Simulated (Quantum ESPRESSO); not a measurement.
# ZrSc (P1) in Quantum ESPRESSO: a series of runs

The runs below take ZrSc through relaxation of the atoms, with PBE, WC.

Everything below comes from runs of Quantum ESPRESSO 7.5. Logs are shortened: lines on timing, memory, paths and dates and some standing lists are left out, and cuts for length are marked.

## 1. The crystal as given

The typed cell holds 2 atoms: a = 3.283 Å, b = 3.283 Å, c = 5.155 Å, α = 90.00°, β = 90.00°, γ = 120.00°.

The cell comes from a database or a generator and needn't be the stable form of this composition.

## 2. Relaxation of the atoms, PBE

Contents of run.py:

```python
import numpy as np
from ase.calculators.espresso import Espresso, EspressoProfile
from ase.io import read

atoms = read('POSCAR')

input_data = {
    'control': {'calculation': 'scf', 'prefix': 'pwscf', 'outdir': './tmp', 'tprnfor': True, 'tstress': True, 'disk_io': 'low'},
    'system': {'ecutwfc': 45.0, 'ecutrho': 360.0, 'nbnd': 18, 'occupations': 'smearing', 'smearing': 'fd', 'degauss': 0.00734986},
    'electrons': {'conv_thr': 4e-10, 'electron_maxstep': 120, 'mixing_beta': 0.5},
}
pseudopotentials = {'Sc': 'sc_pbe_v1.uspp.F.UPF', 'Zr': 'zr_pbe_v1.uspp.F.UPF'}
profile = EspressoProfile(command='pw.x', pseudo_dir='pseudo')
dft = Espresso(profile=profile, input_data=input_data, pseudopotentials=pseudopotentials, kpts=(5, 5, 3), koffset=(0, 0, 0))
atoms.calc = dft

from ase.optimize import BFGSLineSearch
done = BFGSLineSearch(atoms, trajectory='opt.traj').run(fmax=0.02, steps=30)
print('converged', done)
print(f'energy {atoms.get_potential_energy():.8f} eV')
print('forces (eV/A)')
print(np.round(atoms.get_forces(), 6))
print('stress (eV/A^3, Voigt)')
print(np.round(atoms.get_stress(), 8))
print(f'Fermi level {dft.get_fermi_level():.4f} eV')
```

Contents of POSCAR:

```
ZrSc
1.0
    3.2828456700      0.0000000000      0.0000000000
   -1.6414228400      2.8430277500      0.0000000000
    0.0000000000      0.0000000000      5.1550053600
Zr Sc
1 1
Direct
    0.6745673200      0.3360461300      0.9962236700
    0.9920993500      0.9972872000      0.5037763300
```

Potentials or basis: GBRV 1.5 PBE.

On the command line:

```console
$ OMP_NUM_THREADS=1 python run.py
```

Output:

```text
Step[ FC]          Energy          fmax
BFGSLineSearch:    0[  0]    -2632.442176       0.1180
BFGSLineSearch:    1[  2]    -2632.445231       0.0295
BFGSLineSearch:    2[  4]    -2632.445514       0.0019
converged True
energy -2632.44551368 eV
forces (eV/A)
[[-0.000618 -0.000301  0.001794]
 [ 0.000618  0.000301 -0.001794]]
stress (eV/A^3, Voigt)
[4.91857e-03 4.90296e-03 3.49634e-03 0.00000e+00 0.00000e+00 1.56100e-05]
Fermi level 11.4237 eV
```

espresso.pwi:

```text
&CONTROL
   calculation      = 'scf'
   tstress          = .true.
   tprnfor          = .true.
   outdir           = './tmp'
   prefix           = 'pwscf'
   disk_io          = 'low'
   pseudo_dir       = 'pseudo'
/
&SYSTEM
   nbnd             = 18
   ecutwfc          = 45.0
   ecutrho          = 360.0
   occupations      = 'smearing'
   degauss          = 0.00734986
   smearing         = 'fd'
   ntyp             = 2
   nat              = 2
   ibrav            = 0
/
&ELECTRONS
   electron_maxstep = 120
   conv_thr         = 4e-10
   mixing_beta      = 0.5
/
&IONS
/
&CELL
/
&FCP
/
&RISM
/
ATOMIC_SPECIES
Zr 91.224 zr_pbe_v1.uspp.F.UPF
Sc 44.955908 sc_pbe_v1.uspp.F.UPF

K_POINTS automatic
5 5 3  0 0 0

CELL_PARAMETERS angstrom
3.28284567000000 0.00000000000000 0.00000000000000
-1.64142284000000 2.84302775000000 0.00000000000000
0.00000000000000 0.00000000000000 5.15500536000000

ATOMIC_POSITIONS angstrom
Zr 1.6416551387 0.9477889460 5.1546543511  
Sc 1.6411905411 2.8429147112 2.5778536889
```

espresso.pwo:

```text
This program is part of the open-source Quantum ESPRESSO suite
     for quantum simulation of materials; please cite
         "P. Giannozzi et al., J. Phys.:Condens. Matter 21 395502 (2009);
         "P. Giannozzi et al., J. Phys.:Condens. Matter 29 465901 (2017);
         "P. Giannozzi et al., J. Chem. Phys. 152 154105 (2020);
     in publications or presentations arising from this work. More details at

Warning: card &CELL ignored
Warning: card &FCP ignored
Warning: card &RISM ignored

     G-vector sticks info
     --------------------
     sticks:   dense  smooth     PW     G-vecs:    dense   smooth      PW
     Sum         955     475    151                37541    13247    2201

     Using Slab Decomposition

     bravais-lattice index     =            0
     lattice parameter (alat)  =       6.2037  a.u.
     unit-cell volume          =     324.6813 (a.u.)^3
     number of atoms/cell      =            2
     number of atomic types    =            2
     number of electrons       =        23.00
     number of Kohn-Sham states=           18
     kinetic-energy cutoff     =      45.0000  Ry
     charge density cutoff     =     360.0000  Ry
     scf convergence threshold =      4.0E-10
     mixing beta               =       0.5000
     number of iterations used =            8  plain     mixing
     Exchange-correlation= SLA  PW   PBE  PBE
                           (   1   4   3   4   0   0   0)

     celldm(1)=   6.203679  celldm(2)=   0.000000  celldm(3)=   0.000000
     celldm(4)=   0.000000  celldm(5)=   0.000000  celldm(6)=   0.000000

     crystal axes: (cart. coord. in units of alat)
               a(1) = (   1.000000   0.000000   0.000000 )
               a(2) = (  -0.500000   0.866025   0.000000 )
               a(3) = (   0.000000   0.000000   1.570286 )

     reciprocal axes: (cart. coord. in units 2 pi/alat)
               b(1) = (  1.000000  0.577350 -0.000000 )
               b(2) = (  0.000000  1.154701  0.000000 )
               b(3) = (  0.000000 -0.000000  0.636827 )

     PseudoPot. # 1 for Zr read from file:
     zr_pbe_v1.uspp.F.UPF
     Pseudo is Ultrasoft + core correction, Zval = 12.0
     Generated by new atomic code, or converted to UPF format
     Using radial grid of  887 points,  6 beta functions with:
                l(1) =   0
                l(2) =   0
                l(3) =   1
                l(4) =   1
                l(5) =   2
                l(6) =   2
     Q(r) pseudized with  6 coefficients,  rinner =    1.200   1.200   1.200
                                                       1.200   1.200

     PseudoPot. # 2 for Sc read from file:
     sc_pbe_v1.uspp.F.UPF
     Pseudo is Ultrasoft + core correction, Zval = 11.0
     Generated by new atomic code, or converted to UPF format
     Using radial grid of  849 points,  6 beta functions with:
                l(1) =   0
                l(2) =   0
                l(3) =   1
                l(4) =   1
                l(5) =   2
                l(6) =   2
     Q(r) pseudized with  6 coefficients,  rinner =    1.200   1.200   1.200
                                                       1.200   1.200

     atomic species   valence    mass     pseudopotential
     Zr               12.00    91.22400     Zr( 1.00)
     Sc               11.00    44.95591     Sc( 1.00)

     No symmetry found

   Cartesian axes

     site n.     atom                  positions (alat units)
         1        Zr     tau(   1) = (   0.5000708   0.2887096   1.5701787  )
         2        Sc     tau(   2) = (   0.4999292   0.8659910   0.7852497  )

     number of k points=    38  Fermi-Dirac smearing, width (Ry)=  0.0073
                       cart. coord. in units 2pi/alat
        k(    1) = (   0.0000000   0.0000000   0.0000000), wk =   0.0266667
        k(    2) = (   0.0000000   0.0000000   0.2122756), wk =   0.0533333
        k(    3) = (   0.0000000   0.2309401   0.0000000), wk =   0.0533333
        k(    4) = (   0.0000000   0.2309401   0.2122756), wk =   0.0533333
        k(    5) = (   0.0000000   0.4618802   0.0000000), wk =   0.0533333
        k(    6) = (   0.0000000   0.4618802   0.2122756), wk =   0.0533333
[... 30 lines left out ...]
        k(   37) = (  -0.6000000  -0.1154701   0.2122756), wk =   0.0533333
        k(   38) = (   0.4000000  -0.4618802   0.2122756), wk =   0.0533333

     Dense  grid:    37541 G-vectors     FFT dimensions: (  40,  40,  60)

     Smooth grid:    13247 G-vectors     FFT dimensions: (  27,  27,  45)

     Check: negative core charge=   -0.000001

     Initial potential from superposition of free atoms

     starting charge      22.9954, renormalised to      23.0000

     negative rho (up, down):  6.050E-02 0.000E+00
     Starting wfcs are   26 randomized atomic wfcs

     Self-consistent Calculation

     iteration #  1     ecut=    45.00 Ry     beta= 0.50
     Davidson diagonalization with overlap
     ethr =  1.00E-02,  avg # of iterations =  2.0

     Threshold (ethr) on eigenvalues was too large:
     Diagonalizing with lowered threshold

     Davidson diagonalization with overlap
     ethr =  1.67E-04,  avg # of iterations =  2.0

     negative rho (up, down):  6.088E-02 0.000E+00
[... 85 lines left out ...]
     iteration # 11     ecut=    45.00 Ry     beta= 0.50
     Davidson diagonalization with overlap
     ethr =  1.84E-12,  avg # of iterations =  1.8

     negative rho (up, down):  6.185E-02 0.000E+00

     End of self-consistent calculation

          k = 0.0000 0.0000 0.0000 (  1701 PWs)   bands (ev):

   -37.8283 -37.2301 -16.5593 -16.3007 -16.3007 -15.2226 -14.9385 -14.9385
     6.1850   9.2016  12.4325  12.7019  12.7022  13.1135  13.4652  13.4658
    13.7823  13.7841
[... 63 lines left out ...]
   -37.8142 -37.2080 -16.5203 -16.4016 -16.3252 -15.2204 -15.1442 -14.9847
     7.1083   9.9209  11.3672  11.6626  12.9210  13.2423  13.2680  13.5758
    13.8995  14.0959

          k = 0.0000-0.2309 0.2123 (  1662 PWs)   bands (ev):

   -37.8120 -37.2104 -16.4878 -16.4066 -16.3233 -15.2625 -15.1359 -14.9871
     7.7984   9.3559  11.1545  11.8212  12.3492  12.9564  13.1053  13.5480
    14.5175  14.6690

          k =-0.2000 0.1155 0.2123 (  1662 PWs)   bands (ev):
[... 13 lines left out ...]
   -37.8120 -37.2104 -16.4878 -16.4065 -16.3233 -15.2625 -15.1359 -14.9871
     7.7984   9.3560  11.1546  11.8210  12.3491  12.9567  13.1055  13.5477
    14.5176  14.6689

          k = 0.2000-0.1155 0.2123 (  1662 PWs)   bands (ev):

   -37.8120 -37.2104 -16.4878 -16.4066 -16.3233 -15.2625 -15.1359 -14.9871
     7.7984   9.3561  11.1546  11.8210  12.3485  12.9567  13.1055  13.5473
    14.5182  14.6688

          k =-0.4000 0.2309 0.0000 (  1648 PWs)   bands (ev):
[... 7 lines left out ...]
   -37.7913 -37.1718 -16.5623 -16.4562 -16.3647 -15.4626 -15.2175 -15.0583
     8.9506  10.0324  10.2601  11.2702  12.6216  12.7701  13.1099  15.1590
    15.5383  15.8915

          k = 0.0000-0.4619 0.2123 (  1649 PWs)   bands (ev):

   -37.7906 -37.1724 -16.5780 -16.4658 -16.3615 -15.4398 -15.2115 -15.0623
     9.0729   9.6367  10.8138  11.4424  12.6492  12.9277  13.1745  14.5924
    15.3562  15.5003

          k =-0.4000 0.2309 0.2123 (  1649 PWs)   bands (ev):
[... 13 lines left out ...]
   -37.7906 -37.1724 -16.5779 -16.4658 -16.3615 -15.4398 -15.2115 -15.0624
     9.0729   9.6374  10.8135  11.4409  12.6491  12.9298  13.1742  14.5925
    15.3563  15.4984

          k = 0.4000-0.2309 0.2123 (  1649 PWs)   bands (ev):

   -37.7906 -37.1724 -16.5780 -16.4658 -16.3615 -15.4398 -15.2115 -15.0623
     9.0729   9.6372  10.8138  11.4416  12.6483  12.9288  13.1745  14.5924
    15.3562  15.4988

          k =-0.2000 0.3464 0.0000 (  1641 PWs)   bands (ev):
[... 13 lines left out ...]
   -37.7947 -37.1797 -16.5195 -16.4670 -16.3829 -15.3359 -15.2199 -15.1005
     9.0319  10.0348  10.9137  11.2563  12.1633  12.4399  13.1287  14.1401
    15.1086  15.4352

          k =-0.2000 0.3464-0.2123 (  1658 PWs)   bands (ev):

   -37.7947 -37.1797 -16.5195 -16.4670 -16.3828 -15.3359 -15.2199 -15.1005
     9.0319  10.0349  10.9138  11.2562  12.1630  12.4394  13.1293  14.1394
    15.1093  15.4351

          k = 0.2000-0.3464-0.2123 (  1658 PWs)   bands (ev):

   -37.7947 -37.1797 -16.5195 -16.4670 -16.3828 -15.3359 -15.2199 -15.1005
     9.0319  10.0349  10.9138  11.2562  12.1630  12.4394  13.1293  14.1394
    15.1093  15.4351

          k = 0.4000 0.0000 0.2123 (  1658 PWs)   bands (ev):
[... 43 lines left out ...]
   -37.7840 -37.1606 -16.5686 -16.4585 -16.4354 -15.4271 -15.1998 -15.1940
     9.7985  10.1885  10.9864  11.2514  11.8055  12.2838  13.5343  14.4941
    15.3776  15.8303

          k = 0.4000-0.4619 0.2123 (  1652 PWs)   bands (ev):

   -37.7840 -37.1606 -16.5687 -16.4585 -16.4353 -15.4271 -15.1998 -15.1940
     9.7984  10.1882  10.9865  11.2520  11.8056  12.2833  13.5340  14.4940
    15.3779  15.8306

     the Fermi energy is    11.4237 ev

!    total energy              =    -193.48119351 Ry
     estimated scf accuracy    <          2.5E-12 Ry
     smearing contrib. (-TS)   =      -0.00678802 Ry
     internal energy E=F+TS    =    -193.47440549 Ry

     The total energy is F=E-TS. E is the sum of the following terms:
     one-electron contribution =     -57.14184666 Ry
     hartree contribution      =      34.84870569 Ry
     xc contribution           =     -31.06830301 Ry
     ewald contribution        =    -140.11296151 Ry

     convergence has been achieved in  11 iterations

     negative rho (up, down):  6.185E-02 0.000E+00

     Forces acting on atoms (cartesian axes, Ry/au):

     atom    1 type  1   force =    -0.00002402   -0.00001172    0.00006976
     atom    2 type  2   force =     0.00002402    0.00001172   -0.00006976

     Total force =     0.000106     Total SCF correction =     0.000003

     Computing stress (Cartesian axis) and pressure

     negative rho (up, down):  6.185E-02 0.000E+00
          total   stress  (Ry/bohr**3)                   (kbar)     P=       -7.11
  -0.00005357  -0.00000017  -0.00000000           -7.88       -0.02       -0.00
  -0.00000017  -0.00005340  -0.00000000           -0.02       -7.86       -0.00
  -0.00000000  -0.00000000  -0.00003808           -0.00       -0.00       -5.60

=------------------------------------------------------------------------------=
   JOB DONE.
=------------------------------------------------------------------------------=
```

Run time: 1.9 min. Hardware: 1 thread of Intel Xeon Platinum 8488C (Sapphire Rapids), shared host; peak memory 0.18 GiB.

Results:

```yaml
Free_energy: -2632.4457 eV
Energy_gained_by_relaxing: 1.7 meV/atom
Ionic_steps: 3
Pressure_after_relaxing: -0.7 GPa
Band_gap_on_the_k_mesh: none (metal or under the smearing width)
```

Step by step:
```csv
step,energy change (eV),largest force (eV/Å)
1,0.0000,0.1180
2,-0.0031,0.0295
3,-0.0033,0.0019
```

Final structure:
```
Zr Sc
1.0
     3.28285    0.00000    0.00000
    -1.64142    2.84303    0.00000
     0.00000    0.00000    5.15501
Zr Sc
1 1
Cartesian
  1.6417 0.9478 5.1547
  1.6412 2.8429 2.5779
```

Caveat: the k mesh is coarse (spacing up to 0.44 Å⁻¹), so the values aren't converged.

## 3. Relaxation of the atoms, WC

Contents of run.py:

```python
import numpy as np
from ase.calculators.espresso import Espresso, EspressoProfile
from ase import Atoms

atoms = Atoms(['Zr', 'Sc'],
              cell=[[3.28284567, 0.0, 0.0], [-1.64142284, 2.84302775, 0.0], [0.0, 0.0, 5.15500536]],
              scaled_positions=[[0.67456732, 0.33604613, 0.99622367], [0.99209935, 0.9972872, 0.50377633]],
              pbc=True)

input_data = {
    'control': {'calculation': 'scf', 'prefix': 'pwscf', 'outdir': './tmp', 'tprnfor': True, 'tstress': True, 'disk_io': 'low'},
    'system': {'ecutwfc': 36.0, 'ecutrho': 216.0, 'nbnd': 18, 'input_dft': 'wc', 'occupations': 'smearing', 'smearing': 'mv', 'degauss': 0.00367493},
    'electrons': {'conv_thr': 4e-10, 'electron_maxstep': 120, 'mixing_beta': 0.5},
}
pseudopotentials = {'Sc': 'Sc.LDA_PW-JTH.UPF', 'Zr': 'Zr.LDA_PW-JTH.UPF'}
profile = EspressoProfile(command='pw.x', pseudo_dir='pseudo')
dft = Espresso(profile=profile, input_data=input_data, pseudopotentials=pseudopotentials, kpts=(6, 6, 4), koffset=(0, 0, 0))
atoms.calc = dft

from ase.optimize import BFGS
done = BFGS(atoms, trajectory='opt.traj').run(fmax=0.02, steps=30)
print('converged', done)
print(f'energy {atoms.get_potential_energy():.8f} eV')
print('forces (eV/A)')
print(np.round(atoms.get_forces(), 6))
print('stress (eV/A^3, Voigt)')
print(np.round(atoms.get_stress(), 8))
print(f'Fermi level {dft.get_fermi_level():.4f} eV')
```

Potentials or basis: JTH 2.0 LDA.

On the command line:

```console
$ OMP_NUM_THREADS=1 python run.py
```

Wall time 2.9 min (1 thread of Intel Xeon Platinum 8488C (Sapphire Rapids), shared host); peak memory 0.12 GiB.

The run converged. Its results:

| Item | Value |
| --- | --- |
| Free energy | -6287.3676 eV |
| Energy gained by relaxing | 1.8 meV/atom |
| Ionic steps | 5 |
| Pressure after relaxing | -3.9 GPa |
| Largest force after relaxing | 0.008 eV/Å |
| Band gap on the k mesh | none (metal or under the smearing width) |

Forces in eV/Å, atoms in the order of the input:
```
Zr  -0.008 -0.003  0.001
Sc   0.008  0.003 -0.001
```

Stress tensor (GPa, compression positive):
```
-4.08 -0.01  0.00
-0.01 -4.08  0.00
 0.00  0.00 -3.63
```

The path:
```tsv
step	energy change (eV)	largest force (eV/Å)
1	0.0000	0.1218
2	-0.0004	0.1143
3	-0.0035	0.0227
4	-0.0035	0.0211
5	-0.0036	0.0084
```

Final structure:
```
Zr Sc
1.0
     3.28285    0.00000    0.00000
    -1.64142    2.84303    0.00000
     0.00000    0.00000    5.15501
Zr Sc
1 1
Cartesian
  1.6439 0.9485 5.1547
  1.6390 2.8422 2.5778
```

Levels at points of the mesh, in eV from the Fermi level:
```csv
k point,band 9,band 10,band 11,band 12,band 13,band 14,band 15,band 16
"(0.00, 0.00, 0.00)",-5.30,-2.28,0.98,1.24,1.25,1.63,1.96,1.97
"(0.00, 0.00, -0.50)",-3.84,-3.49,0.22,1.00,1.04,1.05,1.42,1.42
"(0.00, -0.50, 0.00)",-2.18,-1.47,-1.37,-0.29,1.04,1.20,1.82,3.95
"(0.00, -0.50, -0.50)",-2.16,-2.12,-0.41,-0.05,1.34,1.61,2.29,2.42
"(0.50, -0.50, 0.00)",-2.18,-1.46,-1.36,-0.29,1.04,1.20,1.82,3.95
"(-0.50, 0.00, 0.00)",-2.19,-1.47,-1.37,-0.28,1.04,1.22,1.82,3.95
"(0.50, -0.50, -0.50)",-2.16,-2.12,-0.41,-0.05,1.34,1.61,2.29,2.42
"(-0.50, 0.00, -0.50)",-2.16,-2.12,-0.41,-0.06,1.34,1.61,2.29,2.41
```

Caveat: the k mesh is coarse (spacing up to 0.37 Å⁻¹), so the values aren't converged; the potentials were made for another functional, which shifts forces and pressure; the cutoff is low for these files, which shifts pressure and relaxed volume.

## 4. For comparison

An earlier run on the cell as given: functional PBE; potentials or basis SSSP 1.3 efficiency PBE; cutoff 816 eV; density cutoff 5987 eV; k mesh 9 × 9 × 5; occupations fermi-dirac, width 0.05 eV; no spin polarisation.

- Pressure: -0.8 GPa
- Largest force: 0.124 eV/Å
- Band gap on the k mesh: none (metal or under the smearing width)

## 5. The runs side by side

```tsv
task	level	potentials or basis	cell	k mesh	cutoff (eV)	smearing	ASE optimiser	mesh quality	gap on the mesh (eV)	pressure (GPa)	largest force (eV/Å)
relaxation of the atoms	PBE	GBRV 1.5 PBE	atoms relaxed	5 × 5 × 3	612	fermi-dirac 0.1 eV	BFGSLineSearch	coarse	none	-0.7	-
relaxation of the atoms	WC	JTH 2.0 LDA	atoms relaxed	6 × 6 × 4	490	cold 0.05 eV	BFGS	coarse	none	-3.9	0.01
single point	PBE	SSSP 1.3 efficiency PBE	as given	9 × 9 × 5	816	fermi-dirac 0.05 eV	-	not flagged	none	-0.8	0.12
```

Alike in all rows: no spin polarisation.

Caveats: some runs use coarse meshes; the potentials were made for another functional, which shifts forces and pressure (some runs); the cutoff is low for these files, which shifts pressure and relaxed volume (some runs).

Absolute energies hang on the potentials; compare differences alone.
